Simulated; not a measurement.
# CoH4Br: from a guess to a relaxed structure, part 2 of 2

The task: take a trial cell of CoH4Br to zero force and stress.

DFT PBE, scalar-relativistic, plane waves, PAW. The steps go on from the part before.

## 4. Relaxation on the finer mesh

The end of the coarse run is made exact in the group found at a tolerance of 0.06 Å and reduced to its primitive cell. The moments had died out, so spin is switched off.

File input.yaml:

```yaml
crystal:
  lattice:
    - [0.0, 3.3343490996, 3.3343490996]
    - [3.3343490996, 0.0, 3.3343490996]
    - [3.3343490996, 3.3343490996, 0.0]
  atoms:
    - { symbol: Co, position: [0.5, 0.5, 0.5] }
    - { symbol: H, position: [0.3741414501, 0.3741414501, 0.8775756496] }
    - { symbol: H, position: [0.3741414501, 0.8775756496, 0.3741414501] }
    - { symbol: H, position: [0.8775756496, 0.3741414501, 0.3741414501] }
    - { symbol: H, position: [0.3741414501, 0.3741414501, 0.3741414501] }
    - { symbol: Br, position: [0.0, 0.0, 0.0] }
basis:
  ecutwfc: 420
kpoints:
  mp_grid: { grid: [10, 10, 10] }
hamiltonian:
  xc: pbe
scf:
  occupations: { method: gaussian, width: 0.02 }
output:
  forces: true
  stress: true
  eigenvalues: true
relax:
  adjacent_minimum: "off"
  f_tol: 0.01
  max_steps: 80
  cell: { stress_tol: 0.05 }
```

The run is started by

```bash
$ dft run input.yaml --threads 1 --pin off --max-ram 2048MiB --backend cpu --events-out ev --progress --plain --runs-dir out
```

Log:

```text
Warning: RAYON_NUM_THREADS=1 ignored (pool sized by the plan → 1); use --threads N
Engine: dft, aarch64-unknown-linux-gnu
Pseudopotentials: kind: paw
Pseudopotential: Co, paw, valence charge 17, recommended cutoff 420 eV (normal), Co.paw
Pseudopotential: H, paw, valence charge 1, recommended cutoff 420 eV (normal), H.paw
Pseudopotential: Br, paw, valence charge 7, recommended cutoff 420 eV (normal), Br.paw
Functional definition: PBE
  parameter kappa = 0.804
  parameter beta = 0.06672455060314922
  exchange = pbe_x(kappa = kappa, mu = beta*pi^2/3)
  correlation = pbe_c(beta = beta)
Crystal: 6 atoms, lattice volume = 74.142 Å³
Basis set: ecut = 420 eV, 1459 PW (Γ), exchange–correlation on 64×64×64 points (8 copies of the dense FFT grid, shifted against one another)
Bands: 20, of which v1, the nominal top of the filled ones, is band 14 counted from 1 (13 counted from 0)
Symmetry: 24 space group operations
Space group: F-43m (ITA 216), of the structure as read, at distance tolerance 4.2e-5 Å
k-points: 47 of 1000 (time reversal used)
Non-local potential: Co, projectors of the file, l = 0: 3, l = 1: 2, l = 2: 3, l = 3: 1
Non-local potential: H, projectors of the file, l = 0: 2, l = 1: 1
Non-local potential: Br, projectors of the file, l = 0: 2, l = 1: 2, l = 2: 2
PAW form: soft (Blöchl's): semilocal exchange-correlation on the pseudo side does not see the compensation charge
PAW one-centre angular grid: Co, 590 points (default); XC on 64 Gauss nodes
PAW one-centre angular grid: H, 110 points (default); XC on 64 Gauss nodes
PAW one-centre angular grid: Br, 110 points (default); XC on 64 Gauss nodes
Initial density: superposition of atomic densities (neutral atoms: chi_scale 0, normalization atom), corrected by the library's trained network
Initial wavefunctions: pseudopotential atomic-orbital guess
Functional: x = pbe(κ = 0.804, μ = 0.2195149727645171), c = pbe(β = 0.06672455060314922)
SCF iter   1: F=—  HF=-7968.981932 eV  |F-HF|=—  |Δ(HF+E_count)|=         —  Δρ=8.48e-3  dr2=5.83e-2  ethr=1.77e-3  ⟨swp⟩=6.5  Hψ=4752  notcnv=0
preconditioner: auto → none  [insulator: Δε(μ)=0.442 eV  Ē_g=8.810 eV  σ=0.020 eV  W_gap=1.00  n_scr=14 (ndim 8)  ℏωp=19.3 eV  f_vac=0.078  D(μ)=0.00/eV (n_scr^D=0)  ε∞_Penn≈5.8]
SCF iter   2: F=—  HF=-7969.022733 eV  |F-HF|=—  |Δ(HF+E_count)|=   4.08e-2  Δρ=3.05e-2  dr2=6.15e-1  ethr=2.08e-4  ⟨swp⟩=2.9  Hψ=1962  notcnv=0  defer=91  recentre
SCF iter   3: F=—  HF=-7968.979250 eV  |F-HF|=—  |Δ(HF+E_count)|=   4.35e-2  Δρ=9.91e-3  dr2=6.09e-2  ethr=2.08e-4  ⟨swp⟩=2.4  Hψ=1503  notcnv=0  defer=91
SCF iter   4: F=—  HF=-7968.974701 eV  |F-HF|=—  |Δ(HF+E_count)|=   4.55e-3  Δρ=2.97e-3  dr2=1.52e-3  ethr=2.08e-4  ⟨swp⟩=2.0  Hψ=1486  notcnv=0  defer=91
SCF iter   5: F=—  HF=-7968.975498 eV  |F-HF|=—  |Δ(HF+E_count)|=   7.97e-4  Δρ=9.10e-4  dr2=2.40e-4  ethr=5.44e-6  ⟨swp⟩=2.0  Hψ=1482  notcnv=0  defer=91
SCF iter   6: F=—  HF=-7968.975587 eV  |F-HF|=—  |Δ(HF+E_count)|=   8.96e-5  Δρ=1.10e-4  dr2=5.08e-6  ethr=8.57e-7  ⟨swp⟩=2.7  Hψ=1346  notcnv=0  defer=91
SCF iter   7: F=—  HF=-7968.975576 eV  |F-HF|=—  |Δ(HF+E_count)|=   1.15e-5  Δρ=1.25e-4  dr2=8.31e-6  ethr=1.82e-8  ⟨swp⟩=2.2  Hψ=990  notcnv=0  defer=91
SCF iter   8: F=—  HF=-7968.975576 eV  |F-HF|=—  |Δ(HF+E_count)|=   2.18e-7  Δρ=1.76e-5  dr2=1.93e-7  ethr=1.82e-8  ⟨swp⟩=1.0  Hψ=849  notcnv=0  defer=91
SCF iter   9: F=-7968.975576 eV  HF=-7968.975576 eV  |F-HF|=2.36e-9  |Δ(HF+E_count)|=   7.30e-9  Δρ=2.50e-6  dr2=3.15e-9  ethr=3.57e-10  ⟨swp⟩=8.9  Hψ=3879  notcnv=0
SCF 1 converged in 9 iterations: F = -7968.975576 eV  dr2 = 3.15e-9
relax step   1: F+E_penalty+E_count = -7968.97557560 eV  Δ(F+E_penalty+E_count) = +0.000e0 eV  max|allowed force component| = 3.919e-3 eV/Å  Δτ_max = 0.0000 Å  P = -0.184 GPa  Ω = 74.142 Å³  (9 SCF iters, dr2 threshold 1.00e-7 eV, accepted)
Crystal: 6 atoms, lattice volume = 73.380 Å³
Initial density: handed on by an earlier stage of this run
Initial wavefunctions: those handed on with the density
iter 1 solved again at ethr=3.37e-5 eV; its pass at ethr=3.10e-3 eV (dr2=9.44e-3 eV) is discarded
SCF iter   1: F=—  HF=-7968.977864 eV  |F-HF|=—  |Δ(HF+E_count)|=         —  Δρ=3.16e-3  dr2=9.29e-3  ethr=3.37e-5  ⟨swp⟩=1.5  Hψ=4851  notcnv=0
preconditioner: auto → none  [insulator: Δε(μ)=0.287 eV  Ē_g=8.804 eV  σ=0.020 eV  W_gap=1.00  n_scr=14 (ndim 8)  ℏωp=19.4 eV  f_vac=0.075  D(μ)=0.00/eV (n_scr^D=0)  ε∞_Penn≈5.8]
SCF iter   2: F=—  HF=-7968.991632 eV  |F-HF|=—  |Δ(HF+E_count)|=   1.38e-2  Δρ=1.77e-2  dr2=1.92e-1  ethr=3.32e-5  ⟨swp⟩=3.3  Hψ=1980  notcnv=0  recentre
SCF iter   3: F=—  HF=-7968.977030 eV  |F-HF|=—  |Δ(HF+E_count)|=   1.46e-2  Δρ=1.39e-3  dr2=1.78e-3  ethr=3.32e-5  ⟨swp⟩=2.9  Hψ=1837  notcnv=0  defer=28
SCF iter   4: F=—  HF=-7968.976841 eV  |F-HF|=—  |Δ(HF+E_count)|=   1.89e-4  Δρ=2.91e-4  dr2=4.08e-5  ethr=6.37e-6  ⟨swp⟩=1.0  Hψ=1143  notcnv=0  defer=28
SCF iter   5: F=—  HF=-7968.976833 eV  |F-HF|=—  |Δ(HF+E_count)|=   8.57e-6  Δρ=1.67e-4  dr2=1.35e-5  ethr=1.46e-7  ⟨swp⟩=2.2  Hψ=1295  notcnv=0  defer=28
SCF iter   6: F=—  HF=-7968.976832 eV  |F-HF|=—  |Δ(HF+E_count)|=   6.36e-7  Δρ=3.89e-5  dr2=6.16e-7  ethr=4.81e-8  ⟨swp⟩=1.0  Hψ=855  notcnv=0  defer=28
SCF iter   7: F=-7968.976832 eV  HF=-7968.976832 eV  |F-HF|=2.61e-8  |Δ(HF+E_count)|=   5.06e-8  Δρ=6.91e-6  dr2=2.53e-8  ethr=3.04e-10  ⟨swp⟩=7.2  Hψ=4506  notcnv=0
SCF 2 converged in 7 iterations: F = -7968.976832 eV  dr2 = 2.53e-8
relax step   2: F+E_penalty+E_count = -7968.97683219 eV  Δ(F+E_penalty+E_count) = -1.257e-3 eV  max|allowed force component| = 1.259e-3 eV/Å  Δτ_max = 0.0052 Å  P = -0.030 GPa  Ω = 73.380 Å³  energy of the carried Pulay correction = +6.508e-4 eV  (7 SCF iters, dr2 threshold 8.50e-8 eV, accepted)
Initial wavefunctions: pseudopotential atomic-orbital guess (no wavefunctions were taken with the density)
iter 1 solved again at ethr=2.51e-7 eV; its pass at ethr=3.10e-3 eV (dr2=7.04e-5 eV) is discarded
SCF iter   1: F=—  HF=-7968.976219 eV  |F-HF|=—  |Δ(HF+E_count)|=         —  Δρ=3.72e-5  dr2=1.40e-7  ethr=2.51e-7  ⟨swp⟩=4.2  Hψ=7559  notcnv=0
preconditioner: auto → none  [insulator: Δε(μ)=0.319 eV  Ē_g=8.805 eV  σ=0.020 eV  W_gap=1.00  n_scr=14 (ndim 8)  ℏωp=19.4 eV  f_vac=0.076  D(μ)=0.00/eV (n_scr^D=0)  ε∞_Penn≈5.8]
SCF iter   2: F=—  HF=-7968.976215 eV  |F-HF|=—  |Δ(HF+E_count)|=   3.70e-6  Δρ=3.28e-5  dr2=3.34e-7  ethr=4.99e-10  ⟨swp⟩=3.0  Hψ=1842  notcnv=0
SCF iter   3: F=—  HF=-7968.976216 eV  |F-HF|=—  |Δ(HF+E_count)|=   8.31e-7  Δρ=1.28e-4  dr2=9.89e-6  ethr=4.99e-10  ⟨swp⟩=2.0  Hψ=1598  notcnv=0  recentre
SCF iter   4: F=—  HF=-7968.976215 eV  |F-HF|=—  |Δ(HF+E_count)|=   7.66e-7  Δρ=1.83e-6  dr2=7.55e-10  ethr=4.99e-10  ⟨swp⟩=2.0  Hψ=1598  notcnv=0
SCF iter   5: F=—  HF=-7968.976215 eV  |F-HF|=—  |Δ(HF+E_count)|=  9.58e-10  Δρ=5.55e-7  dr2=2.00e-10  ethr=2.70e-12  ⟨swp⟩=2.0  Hψ=1598  notcnv=0
SCF iter   6: F=-7968.976215 eV  HF=-7968.976215 eV  |F-HF|=5.46e-12  |Δ(HF+E_count)|=  2.73e-12  Δρ=1.84e-7  dr2=2.41e-11  ethr=1.00e-12  ⟨swp⟩=5.0  Hψ=3271  notcnv=0
SCF 3 converged in 6 iterations: F = -7968.976215 eV  dr2 = 2.41e-11
relax step   3: F+E_penalty+E_count = -7968.97621501 eV  Δ(F+E_penalty+E_count) = +6.172e-4 eV  max|allowed force component| = 1.238e-3 eV/Å  Δτ_max = 0.0000 Å  P = -0.038 GPa  Ω = 73.380 Å³  stress off target by 3.82e-2 GPa  SCF on the basis re-selected at this cell (its energy is not comparable with the rows above)  (6 SCF iters)
basis re-selected at this cell: Δ(F+E_penalty+E_count) = +6.172e-4 eV, ΔP = -0.008 GPa vs the last step (what re-selecting the basis moved, of the pressure what is left beyond the Pulay correction that the steps carried, after the strain that the cell walked since its last selection, with what the two solves' SCF thresholds leave and, on support functions, any second-order correction that the steps lacked; it is no measure of the basis error at this ecutwfc). This SCF's stress stands 3.82e-2 GPa from its target on what of the cell is left free (relax.cell.stress_tol is 5.00e-2 GPa) and its largest allowed force component is 1.24e-3 eV/Å (relax.f_tol is 1.00e-2 eV/Å): within both
SCF converged after 6 iterations
Free energy (F): -7968.976215 eV
Harris-Foulkes:  -7968.976215 eV  (|F-HF|=5.46e-12)
Internal energy: -7968.976215 eV  (E = F + TS)
E sigma→0 (E₀):  -7968.976215 eV
Fermi energy:    2.826420 eV
--- Per-component energies (eV) ---
  E_band       = -532.881701
  E_kinetic    = 642.990982
  E_local      = -5032.759077  (includes V_loc(G=0)·N_el)
  E_nonlocal   = 529.744747
  E_hartree    = 2093.408693
  E_xc         = -455.796088
  E_vxc        = -350.354426  (∫ρ·V_xc dr)
  E_paw        = -3766.846423  (= ΣΔE_a)
  E_vpaw       = -509.316988  (= ΣTr[D̂ρ^β])
  E_aug_tail   = -0.004142  (compensation charges beyond the density's cutoff)
  E_ewald      = -1979.714906
  E_smearing   = -0.000000  (= −TS)
  E_closure    = 0.000000  (closes the sum)
  Σ components = -7968.976215   (vs F -7968.976215, Δ=0.00e0)
--- Forces (eV/Å), atoms counted from 1 ---
  atom   1  Co     0.00000000    -0.00000000    -0.00000000
  atom   2  H      0.00123845     0.00123845    -0.00123845
  atom   3  H      0.00123845    -0.00123845     0.00123845
  atom   4  H     -0.00123845     0.00123845     0.00123845
  atom   5  H     -0.00123845    -0.00123845    -0.00123845
  atom   6  Br     0.00000000     0.00000000     0.00000000
  max |Σ_I F_I| component: 5.65e-17 eV/Å
--- Stress (GPa, compression-positive) ---
       -0.038168      -0.000000      -0.000000
       -0.000000      -0.038168      -0.000000
       -0.000000      -0.000000      -0.038168
  P = ⅓ Tr σ = -0.0382 GPa (-0.382 kbar)
--- Band table (eV; the first three rows and the last of 47) ---
  k-point 0: bands = ["-91.8644", "-55.1739", "-55.1739", "-55.1739", "-11.4144", "-2.4510", "-0.4947", "-0.4947", "-0.4947", "1.0074", "1.0074", "1.0074", "1.7507", "1.7507", "5.0389", "5.0389", "5.0389", "10.1833", "10.4523", "10.4523"]
  k-point 1: bands = ["-91.8643", "-55.1739", "-55.1739", "-55.1739", "-11.3988", "-2.5247", "-0.5676", "-0.4954", "-0.4954", "0.9402", "0.9402", "1.1739", "1.8356", "1.8356", "4.8376", "4.9675", "4.9675", "9.7747", "10.4882", "10.4882"]
  k-point 2: bands = ["-91.8643", "-55.1740", "-55.1739", "-55.1739", "-11.3576", "-2.7151", "-0.6954", "-0.4984", "-0.4984", "0.8093", "0.8093", "1.5543", "2.0161", "2.0161", "4.3538", "4.7812", "4.7812", "9.5717", "10.6921", "10.6921"]
  k-point 46: bands = ["-91.8643", "-55.1740", "-55.1740", "-55.1740", "-11.2021", "-2.3883", "-1.9858", "-0.8982", "-0.3533", "0.5233", "1.1381", "1.1439", "1.8239", "2.3409", "4.2497", "4.4767", "5.4046", "9.6068", "11.8182", "13.6160"]
--- Relaxed structure (2 steps of the walk, 2 accepted, 1 SCFs on fresh bases) ---
  F+E_penalty+E_count = -7968.97621501 eV   max|allowed force component| = 1.238e-3 eV/Å   (the final SCF, on the basis selected at the relaxed cell)
  cell:  # Å, volume = 73.3804 Å³
    - [-3.0422953719847296e-34, 3.3228962014221564, 3.3228962014221564]
    - [3.3228962014221564, 8.167523100385568e-34, 3.3228962014221564]
    - [3.3228962014221564, 3.3228962014221564, 1.528611609868677e-33]
  atoms:
    - { symbol: Co, position: [0.5, 0.5, 0.5] }
    - { symbol: H, position: [0.37369343528304183, 0.37369343528304183, 0.8789196941508743] }
    - { symbol: H, position: [0.37369343528304183, 0.8789196941508743, 0.3736934352830419] }
    - { symbol: H, position: [0.8789196941508743, 0.37369343528304183, 0.3736934352830419] }
    - { symbol: H, position: [0.37369343528304183, 0.37369343528304183, 0.37369343528304183] }
    - { symbol: Br, position: [1.0838718843363787e-20, 1.08387188433601e-20, 1.08387188433609e-20] }
```

Wall time 28 s (1 thread of Arm Neoverse V2, shared host); peak memory 0.46 GiB.

Relaxation path:

```csv
step,E - E(step 1) (eV/cell),largest force component (eV/Å),pressure (GPa),volume (Å³)
1,0.0000,0.0039,-0.18,74.14
2,-0.0013,0.0013,-0.03,73.38
3,-0.0006,0.0012,-0.04,73.38
```

Step 1 is the start. Step 3 repeats the geometry before it on a plane-wave basis chosen anew for that cell, so its energy need not be comparable with the rows above.

Lengths and angles in the start's conventional setting:

|  | before | after | change |
| --- | --- | --- | --- |
| a (Å) | 6.669 | 6.646 | -0.3 % |
| b (Å) | 6.669 | 6.646 | -0.3 % |
| c (Å) | 6.669 | 6.646 | -0.3 % |
| volume (Å³/atom) | 12.36 | 12.23 | -1.0 % |
| shortest distance (Å) | 1.454 | 1.454 | 0.0 % |
| space group (0.01 Å) | F-43m | F-43m | same |

Forces and stress were held to the start's 24 operations: a distortion of lower symmetry was not tested.

## 5. Changing settings: occupations.method methfessel_paxton, occupations.width 0.005

File input.yaml:

```yaml
crystal:
  lattice:
    - [0.0, 3.3228962014, 3.3228962014]
    - [3.3228962014, 0.0, 3.3228962014]
    - [3.3228962014, 3.3228962014, 0.0]
  atoms:
    - { symbol: Co, position: [0.5, 0.5, 0.5] }
    - { symbol: H, position: [0.3736934353, 0.3736934353, 0.8789196942] }
    - { symbol: H, position: [0.3736934353, 0.8789196942, 0.3736934353] }
    - { symbol: H, position: [0.8789196942, 0.3736934353, 0.3736934353] }
    - { symbol: H, position: [0.3736934353, 0.3736934353, 0.3736934353] }
    - { symbol: Br, position: [0.0, 0.0, 0.0] }
basis:
  ecutwfc: 420
kpoints:
  mp_grid: { grid: [10, 10, 10] }
hamiltonian:
  xc: pbe
scf:
  occupations: { method: methfessel_paxton, width: 0.005 }
output:
  forces: true
  eigenvalues: true
  stress: true
```

The run is started by

```bash
$ dft run input.yaml --threads 1 --pin off --max-ram 2048MiB --backend cpu --events-out ev --progress --plain --runs-dir out
```

Log, shortened:

```text
Warning: RAYON_NUM_THREADS=1 ignored (pool sized by the plan → 1); use --threads N
[...]
[... 5 set-up lines as earlier in the session ...]
[...]
Crystal: 6 atoms, lattice volume = 73.380 Å³
[...]
  atom   6  Br    -0.00000000     0.00000000    -0.00000000
[...]
--- Stress (GPa, compression-positive) ---
       -0.038137      -0.000000      -0.000000
       -0.000000      -0.038137       0.000000
       -0.000000       0.000000      -0.038137
  P = ⅓ Tr σ = -0.0381 GPa (-0.381 kbar)
--- Band table (eV; the first three rows and the last of 47) ---
  k-point 0: bands = ["-91.8644", "-55.1740", "-55.1740", "-55.1740", "-11.4143", "-2.4509", "-0.4947", "-0.4947", "-0.4947", "1.0074", "1.0074", "1.0074", "1.7506", "1.7506", "5.0389", "5.0389", "5.0389", "10.1833"]
[...]
```

Wall time 7.8 s (1 thread of Arm Neoverse V2, shared host); peak memory 0.44 GiB.

| run | ending | energy change | pressure (GPa) | gap (eV) | force (eV/Å) | cycles | time |
| --- | --- | --- | --- | --- | --- | --- | --- |
| step 4 | converged | 0 | 0.0 | 0.32 | 0.00 | - | 28 s |
| variant | converged | 0.0 meV/atom (σ→0) | 0.0 | 0.32 | 0.00 | 8 | 7.8 s |

The changed input (smearing) leaves the energy the same to the digits printed.

## 6. Summary of results

This closing draws on all 2 parts. Changes of volume or cell count from the first structure of part 1.

```
                                                              quantity                                                                      value
                                symmetry at the end (tolerance 0.02 Å)                                                space group F-43m (No. 216)
                                                     conventional cell  a = 6.646 Å, b = 6.646 Å, c = 6.646 Å, α = 90.00°, β = 90.00°, γ = 90.00°
                                                                volume                                                              12.23 Å³/atom
energy over the elements (uncorrected; H, N, O, F and Cl as molecules)                                                              +0.64 eV/atom
                                                       gap on the mesh                                                                    0.32 eV
```

The space group F-43m (No. 216) is kept, and the volume per atom shrinks by 4.2 % from the first guess. The formation energy is positive, so the separate elements lie lower. No finished test with a distortion of lower symmetry is shown, so the end may be a saddle point. Other magnetic orders were not searched.
